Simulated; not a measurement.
# C4H5F3O: single points with varied inputs, part 2 of 2

Gaussian basis; the settings change from run to run.

### 6 wB97M-V/def2-TZVPP

This run has multiplicity 3, atoms shaken by 0.15 Å, the search for lower states set to full.

The input, in.yaml:

```yaml
crystal:
  periodic: [false, false, false]
  atoms:
    - {symbol: F, position_ang: [-1.548251, 1.017869, -0.969606]}
    - {symbol: C, position_ang: [-0.385204, 1.107189, -0.570112]}
    - {symbol: C, position_ang: [0.346782, -0.221934, -1.037832]}
    - {symbol: C, position_ang: [0.068721, -1.285168, 0.131429]}
    - {symbol: C, position_ang: [0.137331, -0.050568, 1.098253]}
    - {symbol: F, position_ang: [-0.460734, -0.357924, 2.351152]}
    - {symbol: F, position_ang: [1.292217, -0.077476, 1.647870]}
    - {symbol: O, position_ang: [-0.185402, 0.957342, 0.855889]}
    - {symbol: H, position_ang: [0.215662, 2.075832, -1.023812]}
    - {symbol: H, position_ang: [1.402158, -0.407444, -1.202397]}
    - {symbol: H, position_ang: [-0.178840, -0.437165, -1.810809]}
    - {symbol: H, position_ang: [0.715112, -1.747014, 0.238691]}
    - {symbol: H, position_ang: [-1.020947, -1.405401, 0.277201]}
basis:
  gaussian: {orbitals: def2-TZVPP}
magnetization: {spin_polarized: true, initial_magnetization: 2}
hamiltonian: {xc: {name: wB97M-V}}
scf: {lower_state_search: full}
```

Launch:

```console
dft run in.yaml --threads 4 --pin off --events-out ev --progress --plain --max-ram 11315MiB
```

The log of the run, cut to the lines that bear on the results:

```text
Functional definition: wB97M-V
  name "wB97M-V"
  cite "Mardirossian & Head-Gordon, J. Chem. Phys. 144, 214110 (2016) doi:10.1063/1.4952647"
  cite "Becke, J. Chem. Phys. 107, 8554 (1997) doi:10.1063/1.475007"
  cite "Vydrov & Van Voorhis, J. Chem. Phys. 133, 244103 (2010) doi:10.1063/1.3521275"
  # Of w^i u^j: cxij and so on, Table III.
[...]
  gx(w, u) = 1 - cx + cx01*u + cx10*w
  gss(w, u) = css00 + css04*u^4 + css10*w + css20*w^2 + css43*w^4*u^3
  gos(w, u) = cos00 + cos10*w + (cos20 + cos21*u)*w^2 + (cos60 + cos61*u)*w^6
[...]
      + integral(e_c_pw_mod_opposite_spin*gos(b97_w_opposite, b97_u_opposite)) + vv10(b, c)
1634 factors; their error is unknown
368 factors; integrals over basis functions are off by at most 5.4e-6 eV
[...]
mean field -14412.31120458 eV, -529.6426677528 hartree, gradient 2.7e-5 eV, S^2 2.005019; 16 other end points of the search recorded, 0 dependent functions left out
reference -14412.31124693 eV, -529.6426693092 hartree; 33, 31 occupied and 285, 287 virtual orbitals, 1634 factors
Total energy: -14412.31124693 eV, -529.6426693092 hartree
```

It took 5.6 min on 4 threads of Arm Neoverse V2, shared host; peak memory 2.5 GiB.

⟨S²⟩ 2.005.

### 7 BHLYP/def2-mTZVPP

This run has atoms shaken by 0.08 Å, density fitting with def2-universal-jkfit, a grid of angular degree 11, D3(BJ) dispersion, the search for lower states set to light.

The input, in.yaml:

```yaml
crystal:
  periodic: [false, false, false]
  atoms:
    - {symbol: F, position_ang: [-1.576289, 1.204886, -1.053181]}
    - {symbol: C, position_ang: [-0.226779, 1.123838, -0.703642]}
    - {symbol: C, position_ang: [0.242007, -0.262805, -1.037561]}
    - {symbol: C, position_ang: [-0.104962, -0.973470, 0.235046]}
    - {symbol: C, position_ang: [0.110467, -0.075094, 1.320492]}
    - {symbol: F, position_ang: [-0.871149, -0.186962, 2.369343]}
    - {symbol: F, position_ang: [1.285942, 0.172347, 1.853066]}
    - {symbol: O, position_ang: [-0.035023, 1.180315, 0.704225]}
    - {symbol: H, position_ang: [0.150037, 1.925595, -1.122112]}
    - {symbol: H, position_ang: [1.397804, -0.138369, -1.179343]}
    - {symbol: H, position_ang: [-0.130380, -0.542628, -1.955102]}
    - {symbol: H, position_ang: [0.706823, -1.978946, 0.346335]}
    - {symbol: H, position_ang: [-1.180316, -1.539565, 0.326377]}
basis:
  gaussian: {orbitals: def2-mTZVPP, fitting: {mean_field: def2-universal-jkfit}, final_grid: {core_spheres: 5, valence_spheres: 4, degree: 11}}
hamiltonian: {xc: {name: BHLYP}, dispersion: d3bj}
scf: {lower_state_search: light}
```

Same command.

The log of the run:

```text
Functional definition: BHLYP
  name "BHLYP"
  cite "Becke, J. Chem. Phys. 98, 1372 (1993) doi:10.1063/1.464304"
  cite "Becke, Phys. Rev. A 38, 3098 (1988) doi:10.1103/PhysRevA.38.3098"
  cite "Lee, Yang & Parr, Phys. Rev. B 37, 785 (1988) doi:10.1103/PhysRevB.37.785"
  parameter a = 0.5
  exchange = (1 - a)*b88_x + a*exact_x
  correlation = lyp_c
698 factors; integrals over basis functions are off by at most 1.6e0 eV
mean field evaluation 1: about -14418.5452 eV, gradient 5.8e1 eV
mean field evaluation 2: about -14419.2809 eV, gradient 5.7e1 eV
mean field evaluation 4: about -14424.3126 eV, gradient 2.9e0 eV
mean field evaluation 8: about -14424.3261 eV, gradient 8.3e-2 eV
mean field evaluation 16: about -14424.3261 eV, gradient 1.0e-4 eV
mean field -14424.32612335 eV, -530.0842078736 hartree, gradient 4.6e-5 eV, S^2 0.000000; 0 other end points of the search recorded, 0 dependent functions left out
reference -14424.32628087 eV, -530.0842136623 hartree; 32, 32 occupied and 165, 165 virtual orbitals, 698 factors
Total energy: -14424.67270863 eV, -530.0969446477 hartree
```

It took 1.5 s on 4 threads of Arm Neoverse V2, shared host; peak memory 0.32 GiB.

### 8 HSE06/aug-pcseg-2

The input, in.yaml:

```yaml
crystal:
  periodic: [false, false, false]
  atoms:
    - {symbol: F, position_ang: [-1.581206, 1.158266, -0.987104]}
    - {symbol: C, position_ang: [-0.241468, 1.113272, -0.675300]}
    - {symbol: C, position_ang: [0.323824, -0.245792, -1.034628]}
    - {symbol: C, position_ang: [-0.023824, -1.048556, 0.210329]}
    - {symbol: C, position_ang: [0.075427, 0.006929, 1.295937]}
    - {symbol: F, position_ang: [-0.831733, -0.144287, 2.274430]}
    - {symbol: F, position_ang: [1.283209, -0.004875, 1.906544]}
    - {symbol: O, position_ang: [-0.092531, 1.241844, 0.703012]}
    - {symbol: H, position_ang: [0.226022, 1.974591, -1.153185]}
    - {symbol: H, position_ang: [1.405171, -0.163921, -1.162310]}
    - {symbol: H, position_ang: [-0.112216, -0.629900, -1.955014]}
    - {symbol: H, position_ang: [0.642023, -1.883640, 0.416263]}
    - {symbol: H, position_ang: [-1.052198, -1.408730, 0.175927]}
basis:
  gaussian: {orbitals: aug-pcseg-2}
hamiltonian: {xc: {name: HSE06}}
output: {forces: true}
```

Launched as before.

The log of the run, cut to the lines that bear on the results:

```text
Functional definition: HSE06
  name "HSE06"
  cite "Heyd, Scuseria & Ernzerhof, J. Chem. Phys. 118, 8207 (2003) doi:10.1063/1.1564060"
  cite "Krukau, Vydrov, Izmaylov & Scuseria, J. Chem. Phys. 125, 224106 (2006) doi:10.1063/1.2404663"
  cite "Heyd & Scuseria, J. Chem. Phys. 120, 7274 (2004) doi:10.1063/1.1668634"
  cite "Ernzerhof & Perdew, J. Chem. Phys. 109, 3313 (1998) doi:10.1063/1.476928"
  cite "Perdew, Burke & Ernzerhof, Phys. Rev. Lett. 77, 3865 (1996) doi:10.1103/PhysRevLett.77.3865"
  parent pbe
[...]
  # The whole range is PBE's own exchange, as in plane waves. The composition of these papers is wPBEh.
[...]
1901 factors; their error is unknown
185 factors; integrals over basis functions are off by at most 7.7e-7 eV
[...]
Atom 3 at    -0.023824    -1.048556     0.210329 Å, force    -0.010698    -0.043911     0.004889 eV/Å
Atom 4 at     0.075427     0.006929     1.295937 Å, force    -0.001991    -0.004097    -0.022730 eV/Å
Atom 5 at    -0.831733    -0.144287     2.274430 Å, force    -0.017836    -0.001372     0.030042 eV/Å
Atom 6 at     1.283209    -0.004875     1.906544 Å, force     0.025280     0.001049     0.024708 eV/Å
Atom 7 at    -0.092531     1.241844     0.703012 Å, force    -0.001534     0.012264    -0.001120 eV/Å
Atom 8 at     0.226022     1.974591    -1.153185 Å, force    -0.020012    -0.025639     0.017871 eV/Å
Atom 9 at     1.405171    -0.163921    -1.162310 Å, force    -0.026723    -0.001320    -0.002962 eV/Å
Atom 10 at    -0.112216    -0.629900    -1.955014 Å, force     0.012821     0.007474     0.020580 eV/Å
Atom 11 at     0.642023    -1.883640     0.416263 Å, force    -0.016231     0.018019    -0.005590 eV/Å
Atom 12 at    -1.052198    -1.408730     0.175927 Å, force     0.025786     0.001596     0.003543 eV/Å
Dipole moment:     0.277588    -0.323752    -0.573055 e Å
```

It took 26 s on 4 threads of Arm Neoverse V2, shared host; peak memory 3.2 GiB.

Largest force 0.055 eV/Å, dipole 3.43 D.

### 9 PBE0/def2-TZVPP

Options: high accuracy, the search for lower states set to off.

Changes to in.yaml since step 8:

```diff
@@ -17,4 +17,5 @@
 basis:
-  gaussian: {orbitals: aug-pcseg-2}
-hamiltonian: {xc: {name: HSE06}}
-output: {forces: true}
+  gaussian: {orbitals: def2-TZVPP}
+hamiltonian: {xc: {name: PBE0}}
+accuracy: high
+scf: {lower_state_search: off}
```

Launched as before.

The log of the run, cut to the lines that bear on the results:

```text
Functional definition: PBE0
  name "PBE0"
  cite "Adamo & Barone, J. Chem. Phys. 110, 6158 (1999) doi:10.1063/1.478522"
  cite "Perdew, Burke & Ernzerhof, Phys. Rev. Lett. 77, 3865 (1996) doi:10.1103/PhysRevLett.77.3865"
  parent pbe
[...]
5700 factors; integrals over basis functions are off by at most 4.1e-8 eV
[...]
mean field -14418.99770978 eV, -529.8883922869 hartree, gradient 5.0e-8 eV, S^2 0.000000; 0 other end points of the search recorded, 0 dependent functions left out
reference -14418.99771241 eV, -529.8883923833 hartree; 32, 32 occupied and 286, 286 virtual orbitals, 5700 factors
Total energy: -14418.99771241 eV, -529.8883923833 hartree
Checks for a lower state left out: stability, starts, cluster_reference, orbital_swaps, neighbouring_geometries, increment
```

It took 30 s on 4 threads of Arm Neoverse V2, shared host; peak memory 3.2 GiB.

### 10 The runs in one table

| level | charge | multiplicity | geometry | functions | energy (eV) | time |
| --- | --- | --- | --- | --- | --- | --- |
| PBEsol/cc-pVTZ | 0 | 1 | relaxed | 310 | -14369.706 | 8.5 s |
| SPW92/aug-cc-pVTZ | 0 | 1 | shaken | 483 | -14325.126 | 8.5 s |
| r2SCAN/def2-TZVP | 0 | 1 | relaxed | 278 | -14427.054 | 6.5 s |
| r2SCAN0/cc-pVDZ | 0 | 1 | relaxed, point charge | 137 | -14420.087 | 4.8 s |
| wB97M-V/def2-TZVPP | 0 | 3 | shaken | 318 | -14412.311 | 5.6 min |
| BHLYP/def2-mTZVPP | 0 | 1 | shaken | 197 | -14424.673 | 1.5 s |
| HSE06/aug-pcseg-2 | 0 | 1 | relaxed | 483 | -14418.160 | 26 s |
| PBE0/def2-TZVPP | 0 | 1 | relaxed | 318 | -14418.998 | 30 s |

### 11 Results

This closing draws on all 2 parts.

| quantity | value |
| --- | --- |
| runs | 8 |
| quickest | BHLYP/def2-mTZVPP, 1.5 s |
| slowest | wB97M-V/def2-TZVPP, 5.6 min |
| spread of total energies, same state and geometry | 57.3 eV |
| dipole, same state and geometry | 3.11 to 3.43 D |

What this shows: Run time spans a factor of 223, from BHLYP/def2-mTZVPP to wB97M-V/def2-TZVPP. The jobs differ in tasks and options as well as level. At the PBE0-D4/def2-TZVP geometry and in the same state, the sound runs without point charges leave forces up to 0.51 eV/Å (PBEsol/cc-pVTZ), against 10.2 eV/Å where the atoms were moved. At that geometry and state the dipole changes by 10 % between the lowest and highest value.
